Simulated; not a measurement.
# BGePH (doublet): correlated methods under varied settings, part 2 of 2

Gaussian basis; the settings change from run to run. The steps go on from the part before.

## Step 8: MRCISD+Q(9,5)/STO-3G

Contents of in.yaml:

```yaml
crystal:
  periodic: [false, false, false]
  atoms:
    - {symbol: Ge, position_ang: [0.000003, -0.311368, 2.468469]}
    - {symbol: B, position_ang: [-0.000013, -0.288606, 0.510326]}
    - {symbol: P, position_ang: [0.000004, -0.407523, -1.397882]}
    - {symbol: H, position_ang: [0.000006, 1.007498, -1.580913]}
basis:
  gaussian: {orbitals: STO-3G}
magnetization: {spin_polarized: false, initial_magnetization: 1}
correlation: {method: fic_mrcisd_q, electrons: all, active_space: {window: {electrons: 9, orbitals: 5}, states: [{multiplicity: 2, weights: [1, 1, 1]}]}}
```

The run is started by

```
$ dft run in.yaml --threads 1 --pin off --events-out ev --progress --plain --max-ram 2393MiB
```

Standard output:

```text
Functional definition: HF
  name "HF"
  cite "Fock, Z. Phys. 61, 126 (1930) doi:10.1007/BF01340294"
  parent pbe
  exchange = exact_x
  correlation = 0
474 factors; integrals over basis functions are off by at most 4.5e-8 eV
mean field evaluation 1: about -65671.2314 eV, gradient 1.6e1 eV
mean field evaluation 2: about -65671.2484 eV, gradient 1.6e1 eV
mean field evaluation 4: about -65672.7382 eV, gradient 2.8e0 eV
mean field evaluation 8: about -65672.8241 eV, gradient 2.3e-4 eV
mean field evaluation 16: about -65672.8223 eV, gradient 2.0e-1 eV
mean field evaluation 32: about -65672.1268 eV, gradient 4.0e-1 eV
mean field evaluation 64: about -65672.1380 eV, gradient 5.3e-4 eV
mean field -65672.82317251 eV, -2413.4317369515 hartree, gradient 9.4e-7 eV, S^2 0.750000; 9 other end points of the search recorded, 0 dependent functions left out
reference -65672.82317251 eV, -2413.4317369515 hartree; 27, 26 occupied and 6, 7 virtual orbitals, 474 factors
state -65672.36543527 eV, -2413.4149154181 hartree
state -65670.85905214 eV, -2413.3595568590 hartree
state -65669.74623425 eV, -2413.3186615559 hartree
contracted CI cycle   1: correlation 0.00000000 eV, 0.0000000000 hartree, residual 1.29e1 eV
contracted CI cycle   2: correlation -4.15304093 eV, -0.1526214391 hartree, residual 3.31e0 eV
contracted CI cycle   3: correlation -4.50037043 eV, -0.1653855629 hartree, residual 1.43e0 eV
contracted CI cycle   4: correlation -4.56536627 eV, -0.1677741159 hartree, residual 7.38e-1 eV
contracted CI cycle   5: correlation -4.57967314 eV, -0.1682998837 hartree, residual 3.70e-1 eV
contracted CI cycle   6: correlation -4.58259393 eV, -0.1684072206 hartree, residual 1.80e-1 eV
contracted CI cycle   7: correlation -4.58317172 eV, -0.1684284542 hartree, residual 7.60e-2 eV
contracted CI cycle   8: correlation -4.58330305 eV, -0.1684332805 hartree, residual 3.30e-2 eV
contracted CI cycle   9: correlation -4.58332420 eV, -0.1684340577 hartree, residual 1.40e-2 eV
contracted CI cycle  10: correlation -4.58332867 eV, -0.1684342220 hartree, residual 6.38e-3 eV
contracted CI cycle  11: correlation -4.58332953 eV, -0.1684342536 hartree, residual 2.91e-3 eV
contracted CI cycle  12: correlation -4.58332971 eV, -0.1684342600 hartree, residual 1.41e-3 eV
contracted CI cycle  13: correlation -4.58332974 eV, -0.1684342614 hartree, residual 6.04e-4 eV
state -65672.36543527 eV, -2413.4149154181 hartree; corrected -65677.96429252 eV, -2413.6206696270 hartree
contracted CI cycle   1: correlation 0.00000000 eV, 0.0000000000 hartree, residual 1.29e1 eV
contracted CI cycle   2: correlation -4.21324280 eV, -0.1548338171 hartree, residual 3.59e0 eV
contracted CI cycle   3: correlation -4.58752985 eV, -0.1685886123 hartree, residual 1.28e0 eV
contracted CI cycle   4: correlation -4.63710851 eV, -0.1704105947 hartree, residual 5.69e-1 eV
contracted CI cycle   5: correlation -4.64411541 eV, -0.1706680934 hartree, residual 3.32e-1 eV
contracted CI cycle   6: correlation -4.64600963 eV, -0.1707377048 hartree, residual 1.38e-1 eV
contracted CI cycle   7: correlation -4.64639724 eV, -0.1707519491 hartree, residual 7.21e-2 eV
contracted CI cycle   8: correlation -4.64650287 eV, -0.1707558309 hartree, residual 3.62e-2 eV
contracted CI cycle   9: correlation -4.64653934 eV, -0.1707571713 hartree, residual 2.35e-2 eV
contracted CI cycle  10: correlation -4.64655649 eV, -0.1707578015 hartree, residual 1.99e-2 eV
contracted CI cycle  11: correlation -4.64656657 eV, -0.1707581719 hartree, residual 1.45e-2 eV
contracted CI cycle  12: correlation -4.64657214 eV, -0.1707583765 hartree, residual 1.03e-2 eV
contracted CI cycle  13: correlation -4.64657470 eV, -0.1707584705 hartree, residual 6.32e-3 eV
contracted CI cycle  14: correlation -4.64657562 eV, -0.1707585046 hartree, residual 3.65e-3 eV
contracted CI cycle  15: correlation -4.64657589 eV, -0.1707585143 hartree, residual 1.75e-3 eV
state -65670.85905214 eV, -2413.3595568590 hartree; corrected -65676.54102839 eV, -2413.5683656349 hartree
contracted CI cycle   1: correlation 0.00000000 eV, 0.0000000000 hartree, residual 1.36e1 eV
contracted CI cycle   2: correlation -4.32350792 eV, -0.1588859855 hartree, residual 3.87e0 eV
contracted CI cycle   3: correlation -4.89640034 eV, -0.1799393936 hartree, residual 1.62e0 eV
contracted CI cycle   4: correlation -4.98988857 eV, -0.1833750227 hartree, residual 7.87e-1 eV
contracted CI cycle   5: correlation -5.01030694 eV, -0.1841253838 hartree, residual 3.98e-1 eV
contracted CI cycle   6: correlation -5.01377589 eV, -0.1842528654 hartree, residual 1.94e-1 eV
contracted CI cycle   7: correlation -5.01446413 eV, -0.1842781580 hartree, residual 8.27e-2 eV
contracted CI cycle   8: correlation -5.01460103 eV, -0.1842831887 hartree, residual 3.57e-2 eV
contracted CI cycle   9: correlation -5.01462762 eV, -0.1842841659 hartree, residual 1.59e-2 eV
contracted CI cycle  10: correlation -5.01463401 eV, -0.1842844009 hartree, residual 7.51e-3 eV
contracted CI cycle  11: correlation -5.01463549 eV, -0.1842844554 hartree, residual 3.44e-3 eV
contracted CI cycle  12: correlation -5.01463585 eV, -0.1842844684 hartree, residual 2.04e-3 eV
contracted CI cycle  13: correlation -5.01463597 eV, -0.1842844728 hartree, residual 1.28e-3 eV
state -65669.74623425 eV, -2413.3186615559 hartree; corrected -65675.90096334 eV, -2413.5448436781 hartree
WARN: 2 active orbitals are nearly empty or full. The corrections depend on them more than the energy does, and are more stable in an active space without them
Total energy: -65676.80209475 eV, -2413.5779596467 hartree
```

Run time: 3.5 s. Hardware: 1 thread of Arm Neoverse V2, shared host.

From the report: 5 determinants; active occupations (of the averaged states) 2.00, 2.00, 1.67, 1.67, 1.67. The report marks this result as in doubt.

## Step 9: MP2 on UHF/cc-pVDZ

Contents of in.yaml:

```yaml
crystal:
  periodic: [false, false, false]
  atoms:
    - {symbol: Ge, position_ang: [0.000003, -0.311368, 2.468469]}
    - {symbol: B, position_ang: [-0.000013, -0.288606, 0.510326]}
    - {symbol: P, position_ang: [0.000004, -0.407523, -1.397882]}
    - {symbol: H, position_ang: [0.000006, 1.007498, -1.580913]}
basis:
  gaussian: {orbitals: cc-pVDZ}
magnetization: {spin_polarized: true, initial_magnetization: 1}
correlation: {method: mp2, electrons: valence}
accuracy: high
output: {forces: true}
```

Launched as before.

Standard output:

```text
Functional definition: HF
  name "HF"
  cite "Fock, Z. Phys. 61, 126 (1930) doi:10.1007/BF01340294"
  parent pbe
  exchange = exact_x
  correlation = 0
1294 factors; integrals over basis functions are off by at most 4.4e-9 eV
mean field evaluation 1: about -66427.8241 eV, gradient 1.1e1 eV
mean field evaluation 2: about -66427.8530 eV, gradient 1.1e1 eV
mean field evaluation 4: about -66429.5357 eV, gradient 2.2e0 eV
mean field evaluation 8: about -66429.6525 eV, gradient 3.2e-1 eV
mean field evaluation 16: about -66430.2039 eV, gradient 2.8e-2 eV
mean field evaluation 32: about -66430.1902 eV, gradient 3.7e-1 eV
mean field evaluation 64: about -66429.9727 eV, gradient 7.5e-8 eV
mean field evaluation 96: about -66429.9718 eV, gradient 1.2e0 eV
mean field evaluation 128: about -66427.5343 eV, gradient 8.6e0 eV
mean field evaluation 160: about -66429.6487 eV, gradient 3.1e-3 eV
mean field evaluation 192: about -66430.2034 eV, gradient 1.2e-1 eV
mean field -66430.20392619 eV, -2441.2649662782 hartree, gradient 9.3e-8 eV, S^2 1.490151; 17 other end points of the search recorded, 0 dependent functions left out
15 core orbitals not correlated: weight in the atoms' cores, before any rotation towards them, 1.000 or more for the frozen orbitals, at most 0.000 for the correlated occupied ones
reference -66430.20392619 eV, -2441.2649662782 hartree; 12, 11 occupied and 37, 38 virtual orbitals, 1294 factors
second order -6.56072674 eV of doubles, -0.00000000 eV of singles
the calculation of the forces begins
Total energy: -66436.76465293 eV, -2441.5060685388 hartree
Atom 0 at     0.000003    -0.311368     2.468469 Å, force    -0.000007    -0.008029     0.169638 eV/Å
Atom 1 at    -0.000013    -0.288606     0.510326 Å, force     0.000031    -0.014071    -1.877188 eV/Å
Atom 2 at     0.000004    -0.407523    -1.397882 Å, force    -0.000022    -0.103532     1.618486 eV/Å
Atom 3 at     0.000006     1.007498    -1.580913 Å, force    -0.000002     0.125632     0.089064 eV/Å
Dipole moment:    -0.000000     0.118491     0.075345 e Å
```

Wall time 13 s (1 thread of Arm Neoverse V2, shared host); peak memory 0.25 GiB.

From the report: ⟨S²⟩ of the determinant 1.490 (pure doublet: 0.75). The determinant is far from a pure spin state, so its energy mixes those of several spin states (harmless only where they are near-degenerate, as at dissociation).

## Step 10: BCCD(T) on ROHF/cc-pVDZ

in.yaml: that of step 9 with these lines changed.

```diff
@@ -8,6 +8,5 @@
 basis:
-  gaussian: {orbitals: cc-pVDZ}
-magnetization: {spin_polarized: true, initial_magnetization: 1}
-correlation: {method: mp2, electrons: valence}
+  gaussian: {orbitals: cc-pVDZ, fitting: {mean_field: def2-universal-jkfit}}
+magnetization: {spin_polarized: false, initial_magnetization: 1}
+correlation: {method: bccd_t, electrons: outside_noble_gas}
 accuracy: high
-output: {forces: true}
```

The command is unchanged.

Standard output:

```text
Functional definition: HF
  name "HF"
  cite "Fock, Z. Phys. 61, 126 (1930) doi:10.1007/BF01340294"
  parent pbe
  exchange = exact_x
  correlation = 0
487 factors; integrals over basis functions are off by at most 4.0e-1 eV
mean field evaluation 1: about -66427.8469 eV, gradient 1.5e1 eV
mean field evaluation 2: about -66429.0687 eV, gradient 9.7e0 eV
mean field evaluation 4: about -66429.5707 eV, gradient 1.0e0 eV
mean field evaluation 8: about -66429.5808 eV, gradient 4.5e-8 eV
mean field evaluation 16: about -66429.5264 eV, gradient 9.4e-1 eV
mean field evaluation 32: about -66429.5761 eV, gradient 3.6e-1 eV
mean field evaluation 64: about -66424.6388 eV, gradient 7.5e-1 eV
mean field evaluation 96: about -66428.8798 eV, gradient 7.0e-1 eV
mean field evaluation 128: about -66427.2207 eV, gradient 5.6e-3 eV
mean field evaluation 160: about -66425.9936 eV, gradient 1.7e-2 eV
mean field evaluation 192: about -66427.1649 eV, gradient 9.9e0 eV
mean field evaluation 224: about -66425.9211 eV, gradient 5.9e-1 eV
mean field evaluation 256: about -66424.6597 eV, gradient 2.8e-2 eV
mean field evaluation 288: about -66424.1374 eV, gradient 1.6e0 eV
mean field evaluation 320: about -66423.5382 eV, gradient 2.9e-1 eV
mean field evaluation 352: about -66424.9967 eV, gradient 2.6e0 eV
mean field evaluation 384: about -66424.5816 eV, gradient 1.8e0 eV
mean field evaluation 416: about -66425.2632 eV, gradient 4.8e-3 eV
mean field evaluation 448: about -66424.0772 eV, gradient 5.9e-1 eV
mean field evaluation 480: about -66425.9936 eV, gradient 1.0e-2 eV
mean field evaluation 512: about -66426.3789 eV, gradient 1.1e1 eV
mean field evaluation 544: about -66427.2207 eV, gradient 7.2e-4 eV
mean field -66429.58076001 eV, -2441.2420653434 hartree, gradient 4.5e-8 eV, S^2 0.750000; 12 other end points of the search recorded, 0 dependent functions left out
mean field evaluation 576: about -66424.1762 eV, gradient 1.2e1 eV
mean field evaluation 608: about -66429.6528 eV, gradient 2.8e-1 eV
mean field evaluation 640: about -66429.3761 eV, gradient 3.8e0 eV
mean field evaluation 672: about -66429.9051 eV, gradient 9.6e-1 eV
determinant -66429.58076001 eV, -2441.2420653434 hartree, with singles and doubles -66437.61787212 eV, -2441.5374237655 hartree
determinant -66428.90279143 eV, -2441.2171504576 hartree, with singles and doubles -66436.88134046 eV, -2441.5103567265 hartree
determinant -66428.82609457 eV, -2441.2143318998 hartree, with singles and doubles -66436.88534599 eV, -2441.5105039267 hartree
determinant -66428.60631816 eV, -2441.2062552658 hartree, with singles and doubles -66436.33760935 eV, -2441.4903749767 hartree
determinant -66427.22066610 eV, -2441.1553334917 hartree, with singles and doubles -66435.73355186 eV, -2441.4681762731 hartree
determinant -66426.48189780 eV, -2441.1281842575 hartree, with singles and doubles -66434.79689021 eV, -2441.4337545925 hartree
determinant -66429.52560855 eV, -2441.2400385646 hartree, with singles and doubles -66437.61035023 eV, -2441.5371473411 hartree
determinant -66429.52560855 eV, -2441.2400385646 hartree, with singles and doubles -66437.61290995 eV, -2441.5372414091 hartree
determinant -66429.58076001 eV, -2441.2420653434 hartree, with singles and doubles -66437.62051034 eV, -2441.5375207182 hartree
unrestricted determinant -66430.20185223 eV, -2441.2648900615 hartree, S^2 1.4900
20 core orbitals not correlated: weight in the atoms' cores, before any rotation towards them, 0.999 or more for the frozen orbitals, at most 0.000 for the correlated occupied ones
reference -66429.58076001 eV, -2441.2420653434 hartree; 7, 6 occupied and 37, 38 virtual orbitals, 487 factors
second order -6.87617426 eV of doubles, -0.04202644 eV of singles
cycle   1  -8.01138435 eV  change    2.8e-2 eV  update   2.7e-2
cycle   2  -8.01584595 eV  change   -4.5e-3 eV  update   1.2e-2
cycle   3  -8.01825046 eV  change   -2.4e-3 eV  update   7.1e-3
cycle   4  -8.01565052 eV  change    2.6e-3 eV  update   5.9e-3
cycle   5  -8.01924979 eV  change   -3.6e-3 eV  update   5.3e-3
cycle   6  -8.02854226 eV  change   -9.3e-3 eV  update   4.3e-3
cycle   7  -8.02561923 eV  change    2.9e-3 eV  update   2.8e-3
cycle   8  -8.02429956 eV  change    1.3e-3 eV  update   1.7e-3
cycle   9  -8.02190338 eV  change    2.4e-3 eV  update   6.5e-4
cycle  10  -8.02334303 eV  change   -1.4e-3 eV  update   3.6e-4
cycle  11  -8.02270929 eV  change    6.3e-4 eV  update   1.7e-4
cycle  12  -8.02311677 eV  change   -4.1e-4 eV  update   1.1e-4
cycle  13  -8.02297035 eV  change    1.5e-4 eV  update   4.5e-5
cycle  14  -8.02302770 eV  change   -5.7e-5 eV  update   2.1e-5
cycle  15  -8.02303588 eV  change   -8.2e-6 eV  update   7.7e-6
cycle  16  -8.02303160 eV  change    4.3e-6 eV  update   4.1e-6
cycle  17  -8.02303339 eV  change   -1.8e-6 eV  update   2.3e-6
cycle  18  -8.02303244 eV  change    9.6e-7 eV  update   1.5e-6
cycle  19  -8.02303176 eV  change    6.8e-7 eV  update   1.0e-6
cycle  20  -8.02303148 eV  change    2.8e-7 eV  update   5.7e-7
cycle  21  -8.02303166 eV  change   -1.8e-7 eV  update   3.2e-7
cycle  22  -8.02303161 eV  change    4.6e-8 eV  update   1.9e-7
cycle  23  -8.02303164 eV  change   -2.9e-8 eV  update   1.2e-7
cycle  24  -8.02303168 eV  change   -3.9e-8 eV  update   8.6e-8
cycle  25  -8.02303172 eV  change   -4.2e-8 eV  update   6.3e-8
cycle  26  -8.02303173 eV  change   -4.4e-9 eV  update   1.1e-7
cycle  27  -8.02303170 eV  change    2.9e-8 eV  update   4.5e-8
cycle  28  -8.02303172 eV  change   -1.7e-8 eV  update   2.4e-8
cycle  29  -8.02303171 eV  change    3.6e-9 eV  update   1.3e-8
cycle  30  -8.02303171 eV  change   7.1e-10 eV  update   7.7e-9
cycle  31  -8.02303171 eV  change   -1.0e-9 eV  update   5.7e-9
cycle  32  -8.02303171 eV  change    1.4e-9 eV  update   4.5e-9
cycle  33  -8.02303171 eV  change  -7.9e-10 eV  update   3.8e-9
cycle  34  -8.02303171 eV  change   3.9e-10 eV  update   3.0e-9
cycle  35  -8.02303171 eV  change   5.9e-10 eV  update   1.8e-9
cycle  36  -8.02303171 eV  change  -3.9e-10 eV  update  8.3e-10
perturbative correction -0.47382500 eV, -0.0174127475 hartree
Total energy: -66438.07761672 eV, -2441.5543190681 hartree
```

It took 24 s on 1 thread of Arm Neoverse V2, shared host.

From the report: correlation -8.4969 eV; largest double amplitude 0.14.

## Step 11: All runs side by side

 † marks a result that the program doubts.

```
                                                   level         correlated  functions  energy (eV)    time
                                  CCSD(T) on ROHF/6-31G*  outside noble gas         71  -66430.0431    27 s
                                               HF/6-31G*                            71  -66422.6178     9 s
                                     BCCD on ROHF/STO-3G            valence         33  -65677.4260  0.45 s
NEVPT4(SD)(11,6)/STO-3G (excited root 2 of an average) †            valence         33  -65675.2983   2.2 s
                                      MP2 on UHF/cc-pVDZ  outside noble gas         64  -66436.2749     6 s
                                 BCCD(T) on ROHF/cc-pVDZ  outside noble gas         64  -66438.0793   6.5 s
         MRCISD+Q(9,5)/STO-3G (mean of several states) †                all         33  -65676.8021   3.5 s
                                      MP2 on UHF/cc-pVDZ            valence         64  -66436.7647    13 s
                                 BCCD(T) on ROHF/cc-pVDZ  outside noble gas         64  -66438.0776    24 s
```

## Step 12: Outcome

This closing draws on all 2 parts.

| quantity | value |
| --- | --- |
| runs | 9 |
| quickest | BCCD on ROHF/STO-3G, 0.45 s |
| slowest | CCSD(T) on ROHF/6-31G*, 27 s |

In words: Total energies in different bases, with other cores or another treatment of relativity can't be set against each other. CCSD(T) on ROHF/6-31G* took 60 times as long as BCCD on ROHF/STO-3G; the jobs differ in more than the method.
